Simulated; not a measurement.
# HfB2W3: a trial structure relaxed

The task: take a trial cell of HfB2W3 to zero force and stress.

Method: DFT PBE, scalar-relativistic, plane waves, PAW.

3 further runs of the same task are left out: 2 that didn't finish, 1 set aside as unsound or not needed.

## (1) The structure to begin with

Symmetry: P-3m1, No. 164, trigonal system. The conventional cell has a = 4.149 Å, b = 4.149 Å, c = 6.540 Å, α = 90.00°, β = 90.00°, γ = 120.00°. Around Hf (site symmetry -3m) lie 6 B at 2.89 Å and 8 W at 3.27 to 3.32 Å. B (site symmetry 3m) is surrounded by 7 W at 2.49 to 2.91 Å and 3 Hf at 2.89 Å. W (site symmetry -3m) is surrounded by 6 W at 2.59 Å and 6 B at 2.91 Å. W (site symmetry 3m) has 4 B at 2.49 to 2.62 Å and 3 W at 2.59 Å as nearest neighbours.

Coordinates:

```xyz
6
Lattice="4.1488 0.0000 0.0000 -2.0744 3.5930 0.0000 0.0000 0.0000 6.5399" Properties=species:S:1:pos:R:3 pbc="T T T"
Hf    0.0000    0.0000    0.0000
B     2.0744    1.1977    1.6241
B     0.0000    2.3953    4.9158
W     0.0000    0.0000    3.2700
W     2.0744    1.1977    4.2465
W     0.0000    2.3953    2.2934
```

The cell is invented: species swapped into a database cell of Li3GdBi2 (P-3m1, No. 164), with W on the Li sites, Hf on the Gd sites and B on the Bi sites. Lengths come from tabulated atomic sizes and are only a guess.

## (2) A first look at the guess

input.yaml reads:

```yaml
crystal:
  lattice:
    - [4.1488314, 0.0, 0.0]
    - [-2.0744157, 3.59299339, 0.0]
    - [0.0, 0.0, 6.53991996]
  atoms:
    - { symbol: Hf, position: [0.0, 0.0, 0.0] }
    - { symbol: B, position: [0.66666667, 0.33333333, 0.24834116] }
    - { symbol: B, position: [0.33333333, 0.66666667, 0.75165884] }
    - { symbol: W, position: [0.0, 0.0, 0.5] }
    - { symbol: W, position: [0.66666667, 0.33333333, 0.64931577] }
    - { symbol: W, position: [0.33333333, 0.66666667, 0.35068423] }
basis:
  ecutwfc: 420
kpoints:
  mp_grid: { grid: [6, 6, 4] }
hamiltonian:
  xc: pbe
scf:
  occupations: { method: gaussian, width: 0.1 }
  lower_state_search: "off"
output:
  forces: true
  stress: true
  eigenvalues: true
```

Run with:

```bash
$ dft run input.yaml --threads 1 --pin off --max-ram 2560MiB --backend cpu --events-out ev --progress --plain --runs-dir out
```

The program printed (excerpt; [...] marks lines left out):

```text
[...]
SCF converged after 8 iterations
Free energy (F): -47184.513457 eV
[...]
E sigma→0 (E₀):  -47184.502135 eV
Entropy (-TS):   -0.022645 eV (-3.774 meV/atom)
Fermi energy:    16.814491 eV
[...]
--- Forces (eV/Å), atoms counted from 1 ---
  atom   1  Hf     0.00000000    -0.00000000     0.00000000
  atom   2  B      0.00000000    -0.00000000     0.66710644
  atom   3  B      0.00000000     0.00000000    -0.66710644
  atom   4  W      0.00000000     0.00000000     0.00000000
  atom   5  W     -0.00000000    -0.00000000     0.88512190
  atom   6  W     -0.00000000     0.00000000    -0.88512190
[...]
--- Stress (GPa, compression-positive) ---
      -14.565613       0.000000      -0.000000
        0.000000     -14.565613       0.000000
        0.000000       0.000000     -22.236863
  P = ⅓ Tr σ = -17.1227 GPa (-171.227 kbar)
--- Band table (eV; the first three rows and the last of 24) ---
[...]
```

Run time: 7.8 s. Hardware: 1 thread of Intel Xeon at 2.70GHz, shared host; peak memory 0.44 GiB.

From the probe: pressure -17.1 GPa, largest force 0.89 eV/Å, gap on this mesh none (metal). A guess like this is first relaxed loosely on the coarse mesh.

(Continued in part 2 of 3.)
